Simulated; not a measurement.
# CH₅FO₄W: single points with varied inputs

Aim: run CH₅FO₄W under a spread of inputs, and see what each costs and gives.

The runs use an electronic-structure code, Gaussian basis; the settings change from run to run.

### Step 1. The molecule

The geometry comes from an earlier relaxation with PBE0-D4 in a triple-zeta def2 set; it is a stationary point, not always the lowest conformer. W takes a core potential in def2 sets; no spin-orbit term is included.

SMILES `C[O][W](=[O])([OH])([OH])[F]`, 12 atoms, charge 0, spin multiplicity 1.

Atoms are counted from 1 here; the program's logs count them from 0.

Bond lengths: C1–O2 1.401 Å, C1–H8 1.091 Å, C1–H9 1.094 Å, C1–H10 1.094 Å, O2–W3 1.845 Å, W3–O4 1.691 Å, W3–O5 1.903 Å, W3–O6 1.906 Å, W3–F7 1.905 Å, O5–H11 0.961 Å, O6–H12 0.961 Å. Angles: O2–C1–H8 108.9°, O2–C1–H9 109.8°, O2–C1–H10 109.6°, H8–C1–H9 109.5°, H8–C1–H10 109.6°, H9–C1–H10 109.5°, C1–O2–W3 137.5°, O2–W3–O4 102.4°, O2–W3–O5 89.5°, O2–W3–O6 88.5°, O2–W3–F7 157.5°, O4–W3–O5 111.5°, O4–W3–O6 111.8°, O4–W3–F7 100.1°, O5–W3–O6 136.0°, O5–W3–F7 82.9°, O6–W3–F7 82.5°, W3–O5–H11 118.4° and more.

As a file:

```mol
CH5FO4W
  3D, bonds by distance, orders not assigned

 12 11  0  0  0  0  0  0  0  0999 V2000
    0.2468   -1.0450    1.7298 C   0  0
   -0.6395   -0.5331    0.7726 O   0  0
   -0.5385    0.4476   -0.7870 W   0  0
   -2.1667    0.6589   -1.1897 O   0  0
    0.2089   -1.0648   -1.6681 O   0  0
    0.1329    1.9099    0.2341 O   0  0
    0.2859    1.3931   -2.2207 F   0  0
   -0.3269   -1.5371    2.5163 H   0  0
    0.9196   -1.7691    1.2609 H   0  0
    0.8333   -0.2279    2.1606 H   0  0
    0.6036   -0.9398   -2.5352 H   0  0
    0.5178    2.6520   -0.2397 H   0  0
  1  2  8  0
  2  3  8  0
  3  4  8  0
  3  5  8  0
  3  6  8  0
  3  7  8  0
  1  8  8  0
  1  9  8  0
  1 10  8  0
  5 11  8  0
  6 12  8  0
M  END
```

### Step 2. B97M-V/x2c-TZVPPall

Input file in.yaml:

```yaml
crystal:
  periodic: [false, false, false]
  atoms:
    - {symbol: C, position_ang: [0.246760, -1.044996, 1.729792]}
    - {symbol: O, position_ang: [-0.639531, -0.533111, 0.772627]}
    - {symbol: W, position_ang: [-0.538490, 0.447633, -0.786950]}
    - {symbol: O, position_ang: [-2.166700, 0.658896, -1.189682]}
    - {symbol: O, position_ang: [0.208895, -1.064790, -1.668107]}
    - {symbol: O, position_ang: [0.132862, 1.909940, 0.234086]}
    - {symbol: F, position_ang: [0.285885, 1.393058, -2.220712]}
    - {symbol: H, position_ang: [-0.326943, -1.537106, 2.516315]}
    - {symbol: H, position_ang: [0.919576, -1.769127, 1.260945]}
    - {symbol: H, position_ang: [0.833348, -0.227903, 2.160633]}
    - {symbol: H, position_ang: [0.603626, -0.939821, -2.535170]}
    - {symbol: H, position_ang: [0.517811, 2.652028, -0.239677]}
basis:
  gaussian: {orbitals: x2c-TZVPPall}
hamiltonian: {xc: {name: B97M-V}}
output: {forces: true}
```

Launch:

```
dft run in.yaml --threads 4 --pin off --events-out ev --progress --plain --max-ram 11315MiB
```

Output, cut to the lines that bear on the results:

```text
Functional definition: B97M-V
  name "B97M-V"
  cite "Mardirossian & Head-Gordon, J. Chem. Phys. 142, 074111 (2015) doi:10.1063/1.4907719"
  cite "Becke, J. Chem. Phys. 107, 8554 (1997) doi:10.1063/1.475007"
  cite "Vydrov & Van Voorhis, J. Chem. Phys. 133, 244103 (2010) doi:10.1063/1.3521275"
  # Of w^i u^j: cxij and so on, Table III.
[...]
  gx(w, u) = cx00 + cx01*u + cx02*u^2 + (cx10 + cx11*u)*w
  gss(w, u) = css00 + css02*u^2 + css10*w + (css32*w^3 + css42*w^4)*u^2
  gos(w, u) = cos00 + cos01*u + cos03*u^3 + cos10*w + cos32*w^3*u^2
[...]
      + integral(e_c_pw_mod_opposite_spin*gos(b97_w_opposite, b97_u_opposite)) + vv10(b, c)
2026 factors; their error is unknown
[...]
mean field -451310.43751731 eV, -16585.3526695596 hartree, gradient 3.7e-5 eV, S^2 0.000000; 0 other end points of the search recorded, 0 dependent functions left out
[...]
reference -451310.43762194 eV, -16585.3526734044 hartree; 63, 63 occupied and 290, 290 virtual orbitals, 2026 factors
Total energy: -451310.43762194 eV, -16585.3526734044 hartree
Relativity: scalar
Atom 0 at     0.246760    -1.044996     1.729792 Å, force     0.155311    -0.069679     0.134896 eV/Å
Atom 1 at    -0.639531    -0.533111     0.772627 Å, force    -0.053893     0.051342    -0.085103 eV/Å
Atom 2 at    -0.538490     0.447633    -0.786950 Å, force     0.059250     0.124536    -0.186318 eV/Å
Atom 3 at    -2.166700     0.658896    -1.189682 Å, force     0.159376    -0.032128     0.056992 eV/Å
Atom 4 at     0.208895    -1.064790    -1.668107 Å, force     0.020308     0.088581    -0.074977 eV/Å
Atom 5 at     0.132862     1.909940     0.234086 Å, force     0.020365     0.027673    -0.108909 eV/Å
Atom 6 at     0.285885     1.393058    -2.220712 Å, force    -0.080276    -0.115004     0.171249 eV/Å
Atom 7 at    -0.326943    -1.537106     2.516315 Å, force     0.125724     0.109055    -0.173819 eV/Å
Atom 8 at     0.919576    -1.769127     1.260945 Å, force    -0.126395     0.152903     0.100649 eV/Å
Atom 9 at     0.833348    -0.227903     2.160633 Å, force    -0.108168    -0.171625    -0.089946 eV/Å
Atom 10 at     0.603626    -0.939821    -2.535170 Å, force    -0.088132     0.022207     0.194047 eV/Å
Atom 11 at     0.517811     2.652028    -0.239677 Å, force    -0.083470    -0.187861     0.061239 eV/Å
Dipole moment:     0.599221    -0.183173     0.324659 e Å
```

Wall time 9.5 s (4 threads of AMD EPYC 9R45, shared host); peak memory 0.99 GiB.

Largest force 0.241 eV/Å, dipole 3.39 D.

### Step 3. wPBEh/def2-SVPD

Changes to in.yaml since step 2:

```diff
@@ -16,4 +16,3 @@
 basis:
-  gaussian: {orbitals: x2c-TZVPPall}
-hamiltonian: {xc: {name: B97M-V}}
-output: {forces: true}
+  gaussian: {orbitals: def2-SVPD}
+hamiltonian: {xc: {name: wPBEh}}
```

The command is unchanged.

Output, cut to the lines that bear on the results:

```text
Functional definition: wPBEh
  name "wPBEh"
  cite "Heyd, Scuseria & Ernzerhof, J. Chem. Phys. 118, 8207 (2003) doi:10.1063/1.1564060"
  cite "Krukau, Vydrov, Izmaylov & Scuseria, J. Chem. Phys. 125, 224106 (2006) doi:10.1063/1.2404663"
  cite "Heyd & Scuseria, J. Chem. Phys. 120, 7274 (2004) doi:10.1063/1.1668634"
  cite "Ernzerhof & Perdew, J. Chem. Phys. 109, 3313 (1998) doi:10.1063/1.476928"
  cite "Perdew, Burke & Ernzerhof, Phys. Rev. Lett. 77, 3865 (1996) doi:10.1103/PhysRevLett.77.3865"
  parent pbe
[...]
1770 factors; their error is unknown
203 factors; integrals over basis functions are off by at most 3.2e-7 eV
[...]
mean field -13834.84419262 eV, -508.4211464847 hartree, gradient 5.8e-5 eV, S^2 0.000000; 0 other end points of the search recorded, 0 dependent functions left out
reference -13834.84424947 eV, -508.4211485738 hartree; 33, 33 occupied and 177, 177 virtual orbitals, 1770 factors
Total energy: -13834.84424947 eV, -508.4211485738 hartree
```

Wall time 1.6 s (4 threads of AMD EPYC 9R45, shared host); peak memory 0.54 GiB.

### Step 4. BHLYP/def2-mTZVPP

Options: density fitting with def2-universal-jkfit, D3(BJ) with three-body dispersion, the search for lower states set to light.

Changes to in.yaml since step 3:

```diff
@@ -16,3 +16,4 @@
 basis:
-  gaussian: {orbitals: def2-SVPD}
-hamiltonian: {xc: {name: wPBEh}}
+  gaussian: {orbitals: def2-mTZVPP, fitting: {mean_field: def2-universal-jkfit}}
+hamiltonian: {xc: {name: BHLYP}, dispersion: d3bjatm}
+scf: {lower_state_search: light}
```

Same command.

Output:

```text
Functional definition: BHLYP
  name "BHLYP"
  cite "Becke, J. Chem. Phys. 98, 1372 (1993) doi:10.1063/1.464304"
  cite "Becke, Phys. Rev. A 38, 3098 (1988) doi:10.1103/PhysRevA.38.3098"
  cite "Lee, Yang & Parr, Phys. Rev. B 37, 785 (1988) doi:10.1103/PhysRevB.37.785"
  parameter a = 0.5
  exchange = (1 - a)*b88_x + a*exact_x
  correlation = lyp_c
777 factors; integrals over basis functions are off by at most 1.6e0 eV
mean field evaluation 1: about -13830.4441 eV, gradient 1.1e2 eV
mean field evaluation 2: about -13746.4973 eV, gradient 2.5e2 eV
mean field evaluation 4: about -13848.5486 eV, gradient 1.9e1 eV
mean field evaluation 8: about -13849.1605 eV, gradient 7.3e-2 eV
mean field evaluation 16: about -13849.1621 eV, gradient 1.6e-4 eV
mean field -13849.16212188 eV, -508.9473206799 hartree, gradient 2.6e-5 eV, S^2 0.000000; 0 other end points of the search recorded, 0 dependent functions left out
reference -13849.16229863 eV, -508.9473271752 hartree; 33, 33 occupied and 167, 167 virtual orbitals, 777 factors
Total energy: -13849.57219960 eV, -508.9623907583 hartree
```

It took 1 s on 4 threads of AMD EPYC 9R45, shared host; peak memory 0.4 GiB.

### Step 5. RPA/def2-mTZVP

Changes to in.yaml since step 4:

```diff
@@ -16,4 +16,4 @@
 basis:
-  gaussian: {orbitals: def2-mTZVPP, fitting: {mean_field: def2-universal-jkfit}}
-hamiltonian: {xc: {name: BHLYP}, dispersion: d3bjatm}
-scf: {lower_state_search: light}
+  gaussian: {orbitals: def2-mTZVP}
+hamiltonian: {xc: {name: HF}}
+correlation: {method: rpa}
```

Launched as before.

Output:

```text
Functional definition: HF
  name "HF"
  cite "Fock, Z. Phys. 61, 126 (1930) doi:10.1007/BF01340294"
  parent pbe
  exchange = exact_x
  correlation = 0
1757 factors; integrals over basis functions are off by at most 1.0e-3 eV
mean field evaluation 1: about -13765.5078 eV, gradient 8.7e1 eV
mean field evaluation 2: about -13765.6247 eV, gradient 8.7e1 eV
mean field evaluation 4: about -13777.9190 eV, gradient 1.6e1 eV
mean field evaluation 8: about -13778.4017 eV, gradient 1.1e0 eV
mean field evaluation 16: about -13778.4052 eV, gradient 9.8e-7 eV
mean field -13778.40520882 eV, -506.3470520855 hartree, gradient 9.8e-7 eV, S^2 0.000000; 0 other end points of the search recorded, 0 dependent functions left out
6 core orbitals not correlated: weight in the atoms' cores, before any rotation towards them, 1.000 or more for the frozen orbitals, at most 0.000 for the correlated occupied ones
reference -13778.40520882 eV, -506.3470520855 hartree; 27, 27 occupied and 152, 152 virtual orbitals, 1757 factors
Total energy: -13821.22482126 eV, -507.9206438187 hartree
```

It took 1.9 s on 4 threads of AMD EPYC 9R45, shared host; peak memory 0.61 GiB.

### Step 6. B3LYP5/def2-TZVPP

Options: high accuracy.

Changes to in.yaml since step 5:

```diff
@@ -16,4 +16,4 @@
 basis:
-  gaussian: {orbitals: def2-mTZVP}
-hamiltonian: {xc: {name: HF}}
-correlation: {method: rpa}
+  gaussian: {orbitals: def2-TZVPP}
+hamiltonian: {xc: {name: B3LYP5}}
+accuracy: high
```

Same command.

Output, cut to the lines that bear on the results:

```text
Functional definition: B3LYP5
  name "B3LYP5"
  cite "Stephens, Devlin, Chabalowski & Frisch, J. Phys. Chem. 98, 11623 (1994) doi:10.1021/j100096a001"
  cite "Becke, Phys. Rev. A 38, 3098 (1988) doi:10.1103/PhysRevA.38.3098"
  cite "Lee, Yang & Parr, Phys. Rev. B 37, 785 (1988) doi:10.1103/PhysRevB.37.785"
  cite "Vosko, Wilk & Nusair, Can. J. Phys. 58, 1200 (1980) doi:10.1139/p80-159"
[...]
5596 factors; integrals over basis functions are off by at most 5.5e-8 eV
[...]
mean field -13855.19888398 eV, -509.1691675952 hartree, gradient 7.0e-8 eV, S^2 0.000000; 0 other end points of the search recorded, 0 dependent functions left out
reference -13855.19893209 eV, -509.1691693633 hartree; 33, 33 occupied and 279, 279 virtual orbitals, 5596 factors
Total energy: -13855.19893209 eV, -509.1691693633 hartree
```

Run time: 10 s. Hardware: 4 threads of AMD EPYC 9R45, shared host; peak memory 3.2 GiB.

### Step 7. B3LYP5/def2-TZVPD

Changes to in.yaml since step 6:

```diff
@@ -16,4 +16,4 @@
 basis:
-  gaussian: {orbitals: def2-TZVPP}
+  gaussian: {orbitals: def2-TZVPD}
 hamiltonian: {xc: {name: B3LYP5}}
-accuracy: high
+output: {forces: true}
```

Same command.

Output, cut to the lines that bear on the results:

```text
Functional definition: B3LYP5
  name "B3LYP5"
  cite "Stephens, Devlin, Chabalowski & Frisch, J. Phys. Chem. 98, 11623 (1994) doi:10.1021/j100096a001"
  cite "Becke, Phys. Rev. A 38, 3098 (1988) doi:10.1103/PhysRevA.38.3098"
  cite "Lee, Yang & Parr, Phys. Rev. B 37, 785 (1988) doi:10.1103/PhysRevB.37.785"
  cite "Vosko, Wilk & Nusair, Can. J. Phys. 58, 1200 (1980) doi:10.1139/p80-159"
[...]
1768 factors; their error is unknown
[...]
mean field -13854.99455983 eV, -509.1616588212 hartree, gradient 6.4e-5 eV, S^2 0.000000; 0 other end points of the search recorded, 0 dependent functions left out
[...]
reference -13854.99490320 eV, -509.1616714396 hartree; 33, 33 occupied and 292, 292 virtual orbitals, 1768 factors
Total energy: -13854.99490320 eV, -509.1616714396 hartree
Atom 0 at     0.246760    -1.044996     1.729792 Å, force     0.208949    -0.166230     0.301582 eV/Å
[...]
Atom 2 at    -0.538490     0.447633    -0.786950 Å, force     0.211481    -0.011483     0.032545 eV/Å
Atom 3 at    -2.166700     0.658896    -1.189682 Å, force    -0.800535     0.099956    -0.192858 eV/Å
Atom 4 at     0.208895    -1.064790    -1.668107 Å, force     0.119544    -0.387044    -0.102485 eV/Å
Atom 5 at     0.132862     1.909940     0.234086 Å, force     0.098608     0.257572     0.308509 eV/Å
Atom 6 at     0.285885     1.393058    -2.220712 Å, force     0.184855     0.225957    -0.351362 eV/Å
Atom 7 at    -0.326943    -1.537106     2.516315 Å, force     0.018784     0.000790    -0.000469 eV/Å
Atom 8 at     0.919576    -1.769127     1.260945 Å, force    -0.002878     0.003184     0.020587 eV/Å
Atom 9 at     0.833348    -0.227903     2.160633 Å, force    -0.002365    -0.023669     0.007177 eV/Å
Atom 10 at     0.603626    -0.939821    -2.535170 Å, force     0.089950    -0.024708    -0.159092 eV/Å
Atom 11 at     0.517811     2.652028    -0.239677 Å, force     0.085411     0.156292    -0.042430 eV/Å
Dipole moment:     0.606968    -0.187812     0.333258 e Å
```

Run time: 3.8 s. Hardware: 4 threads of AMD EPYC 9R45, shared host; peak memory 1.3 GiB.

Largest force 0.829 eV/Å, dipole 3.45 D.

### Step 8. LC-wPBE/ANO-RCC-VTZP

This run has coordinates scaled by 0.96, the search for lower states set to full.

Input file in.yaml:

```yaml
crystal:
  periodic: [false, false, false]
  atoms:
    - {symbol: C, position_ang: [0.236889, -1.003196, 1.660600]}
    - {symbol: O, position_ang: [-0.613950, -0.511786, 0.741722]}
    - {symbol: W, position_ang: [-0.516950, 0.429728, -0.755472]}
    - {symbol: O, position_ang: [-2.080032, 0.632540, -1.142095]}
    - {symbol: O, position_ang: [0.200540, -1.022199, -1.601382]}
    - {symbol: O, position_ang: [0.127547, 1.833542, 0.224722]}
    - {symbol: F, position_ang: [0.274449, 1.337336, -2.131884]}
    - {symbol: H, position_ang: [-0.313865, -1.475622, 2.415662]}
    - {symbol: H, position_ang: [0.882793, -1.698362, 1.210507]}
    - {symbol: H, position_ang: [0.800014, -0.218787, 2.074208]}
    - {symbol: H, position_ang: [0.579481, -0.902228, -2.433763]}
    - {symbol: H, position_ang: [0.497098, 2.545947, -0.230090]}
basis:
  gaussian: {orbitals: ANO-RCC-VTZP}
hamiltonian: {xc: {name: LC-wPBE}}
scf: {lower_state_search: full}
```

Launched as before.

Output, cut to the lines that bear on the results:

```text
Functional definition: LC-wPBE
  name "LC-wPBE"
  cite "Vydrov & Scuseria, J. Chem. Phys. 125, 234109 (2006) doi:10.1063/1.2409292"
  cite "Heyd & Scuseria, J. Chem. Phys. 120, 7274 (2004) doi:10.1063/1.1668634"
  cite "Ernzerhof & Perdew, J. Chem. Phys. 109, 3313 (1998) doi:10.1063/1.476928"
  cite "Perdew, Burke & Ernzerhof, Phys. Rev. Lett. 77, 3865 (1996) doi:10.1103/PhysRevLett.77.3865"
  parent pbe
[...]
2565 factors; their error is unknown
655 factors; integrals over basis functions are off by at most 1.3e-5 eV
[...]
mean field -451371.32535312 eV, -16587.5902562541 hartree, gradient 5.1e-5 eV, S^2 0.000000; 3 other end points of the search recorded, 0 dependent functions left out
reference -451371.32535313 eV, -16587.5902562546 hartree; 63, 63 occupied and 291, 291 virtual orbitals, 2565 factors
Total energy: -451371.32535313 eV, -16587.5902562546 hartree
Relativity: scalar
```

It took 17 s on 4 threads of AMD EPYC 9R45, shared host; peak memory 1.9 GiB.

### Step 9. B3LYP/def2-TZVPP

Set apart from the defaults: unrestricted orbitals, D3(BJ) with three-body dispersion.

Input file in.yaml:

```yaml
crystal:
  periodic: [false, false, false]
  atoms:
    - {symbol: C, position_ang: [0.246760, -1.044996, 1.729792]}
    - {symbol: O, position_ang: [-0.639531, -0.533111, 0.772627]}
    - {symbol: W, position_ang: [-0.538490, 0.447633, -0.786950]}
    - {symbol: O, position_ang: [-2.166700, 0.658896, -1.189682]}
    - {symbol: O, position_ang: [0.208895, -1.064790, -1.668107]}
    - {symbol: O, position_ang: [0.132862, 1.909940, 0.234086]}
    - {symbol: F, position_ang: [0.285885, 1.393058, -2.220712]}
    - {symbol: H, position_ang: [-0.326943, -1.537106, 2.516315]}
    - {symbol: H, position_ang: [0.919576, -1.769127, 1.260945]}
    - {symbol: H, position_ang: [0.833348, -0.227903, 2.160633]}
    - {symbol: H, position_ang: [0.603626, -0.939821, -2.535170]}
    - {symbol: H, position_ang: [0.517811, 2.652028, -0.239677]}
basis:
  gaussian: {orbitals: def2-TZVPP}
magnetization: {spin_polarized: true, initial_magnetization: 0}
hamiltonian: {xc: {name: B3LYP}, dispersion: d3bjatm}
```

Launched as before.

Output, cut to the lines that bear on the results:

```text
Functional definition: B3LYP
  name "B3LYP"
  cite "Stephens, Devlin, Chabalowski & Frisch, J. Phys. Chem. 98, 11623 (1994) doi:10.1021/j100096a001"
  cite "Becke, Phys. Rev. A 38, 3098 (1988) doi:10.1103/PhysRevA.38.3098"
  cite "Lee, Yang & Parr, Phys. Rev. B 37, 785 (1988) doi:10.1103/PhysRevB.37.785"
  cite "Vosko, Wilk & Nusair, Can. J. Phys. 58, 1200 (1980) doi:10.1139/p80-159"
[...]
1615 factors; their error is unknown
[...]
mean field -13861.88433299 eV, -509.4148533148 hartree, gradient 5.2e-5 eV, S^2 0.000000; 0 other end points of the search recorded, 0 dependent functions left out
reference -13861.88462366 eV, -509.4148639965 hartree; 33, 33 occupied and 279, 279 virtual orbitals, 1615 factors
Total energy: -13862.36830386 eV, -509.4326389163 hartree
```

Run time: 3.9 s. Hardware: 4 threads of AMD EPYC 9R45, shared host; peak memory 1.3 GiB.

⟨S²⟩ 0.000.

### Step 10. B3LYP5/def2-TZVPP

Changes to in.yaml since step 9:

```diff
@@ -17,3 +17,3 @@
   gaussian: {orbitals: def2-TZVPP}
-magnetization: {spin_polarized: true, initial_magnetization: 0}
-hamiltonian: {xc: {name: B3LYP}, dispersion: d3bjatm}
+hamiltonian: {xc: {name: B3LYP5}}
+output: {forces: true}
```

Launched as before.

Output, cut to the lines that bear on the results:

```text
Functional definition: B3LYP5
  name "B3LYP5"
  cite "Stephens, Devlin, Chabalowski & Frisch, J. Phys. Chem. 98, 11623 (1994) doi:10.1021/j100096a001"
  cite "Becke, Phys. Rev. A 38, 3098 (1988) doi:10.1103/PhysRevA.38.3098"
  cite "Lee, Yang & Parr, Phys. Rev. B 37, 785 (1988) doi:10.1103/PhysRevB.37.785"
  cite "Vosko, Wilk & Nusair, Can. J. Phys. 58, 1200 (1980) doi:10.1139/p80-159"
[...]
1615 factors; their error is unknown
[...]
mean field -13855.19827629 eV, -509.1691452629 hartree, gradient 5.9e-5 eV, S^2 0.000000; 0 other end points of the search recorded, 0 dependent functions left out
[...]
reference -13855.19856265 eV, -509.1691557867 hartree; 33, 33 occupied and 279, 279 virtual orbitals, 1615 factors
Total energy: -13855.19856265 eV, -509.1691557867 hartree
Atom 0 at     0.246760    -1.044996     1.729792 Å, force     0.208913    -0.165432     0.300936 eV/Å
[...]
Atom 2 at    -0.538490     0.447633    -0.786950 Å, force     0.050949     0.027626    -0.038304 eV/Å
Atom 3 at    -2.166700     0.658896    -1.189682 Å, force    -0.603439     0.076796    -0.147611 eV/Å
Atom 4 at     0.208895    -1.064790    -1.668107 Å, force     0.149543    -0.298211    -0.167352 eV/Å
Atom 5 at     0.132862     1.909940     0.234086 Å, force     0.131120     0.280206     0.201034 eV/Å
Atom 6 at     0.285885     1.393058    -2.220712 Å, force     0.170001     0.179410    -0.278305 eV/Å
Atom 7 at    -0.326943    -1.537106     2.516315 Å, force     0.037418     0.011920    -0.017812 eV/Å
Atom 8 at     0.919576    -1.769127     1.260945 Å, force    -0.019318     0.021510     0.035270 eV/Å
Atom 9 at     0.833348    -0.227903     2.160633 Å, force    -0.016448    -0.046466    -0.002796 eV/Å
Atom 10 at     0.603626    -0.939821    -2.535170 Å, force     0.034611    -0.036542    -0.047891 eV/Å
Atom 11 at     0.517811     2.652028    -0.239677 Å, force     0.031656     0.059022     0.014538 eV/Å
Dipole moment:     0.622988    -0.179777     0.321246 e Å
```

Run time: 2.9 s. Hardware: 4 threads of AMD EPYC 9R45, shared host; peak memory 1.1 GiB.

Largest force 0.626 eV/Å, dipole 3.48 D.

### Step 11. The runs in one table

| level | charge | multiplicity | geometry | functions | energy (eV) | time |
| --- | --- | --- | --- | --- | --- | --- |
| B97M-V/x2c-TZVPPall | 0 | 1 | relaxed | 353 | -451310.438 | 9.5 s |
| wPBEh/def2-SVPD | 0 | 1 | relaxed | 210 | -13834.844 | 1.6 s |
| BHLYP/def2-mTZVPP | 0 | 1 | relaxed | 200 | -13849.572 | 1 s |
| RPA/def2-mTZVP | 0 | 1 | relaxed | 185 | -13821.225 | 1.9 s |
| B3LYP5/def2-TZVPP | 0 | 1 | relaxed | 312 | -13855.199 | 10 s |
| B3LYP5/def2-TZVPD | 0 | 1 | relaxed | 325 | -13854.995 | 3.8 s |
| LC-wPBE/ANO-RCC-VTZP | 0 | 1 | scaled | 354 | -451371.325 | 17 s |
| B3LYP/def2-TZVPP | 0 | 1 | relaxed | 312 | -13862.368 | 3.9 s |
| B3LYP5/def2-TZVPP | 0 | 1 | relaxed | 312 | -13855.199 | 2.9 s |

### Step 12. Outcome

| quantity | value |
| --- | --- |
| runs | 9 |
| quickest | BHLYP/def2-mTZVPP, 1 s |
| slowest | LC-wPBE/ANO-RCC-VTZP, 17 s |
| spread of total energies, same state and geometry | 437489.2 eV |
| dipole, same state and geometry | 3.39 to 3.48 D |

**Reading.** Run time spans a factor of 17, from BHLYP/def2-mTZVPP to LC-wPBE/ANO-RCC-VTZP. The jobs differ in tasks and options as well as level. Total energies at one charge and spin differ by 437489 eV between levels, so only differences within one level mean anything. Some of these runs are scalar-relativistic and others not, which shifts the totals of all-electron atoms past neon by eV; core potentials, where a basis has them, take the core out of the total altogether. At the PBE0-D4/def2-TZVP geometry and in the same state, runs without warnings or point charges leave forces up to 0.83 eV/Å (B3LYP5/def2-TZVPD). At that geometry and state the dipole changes by 3 % between the lowest and highest value.
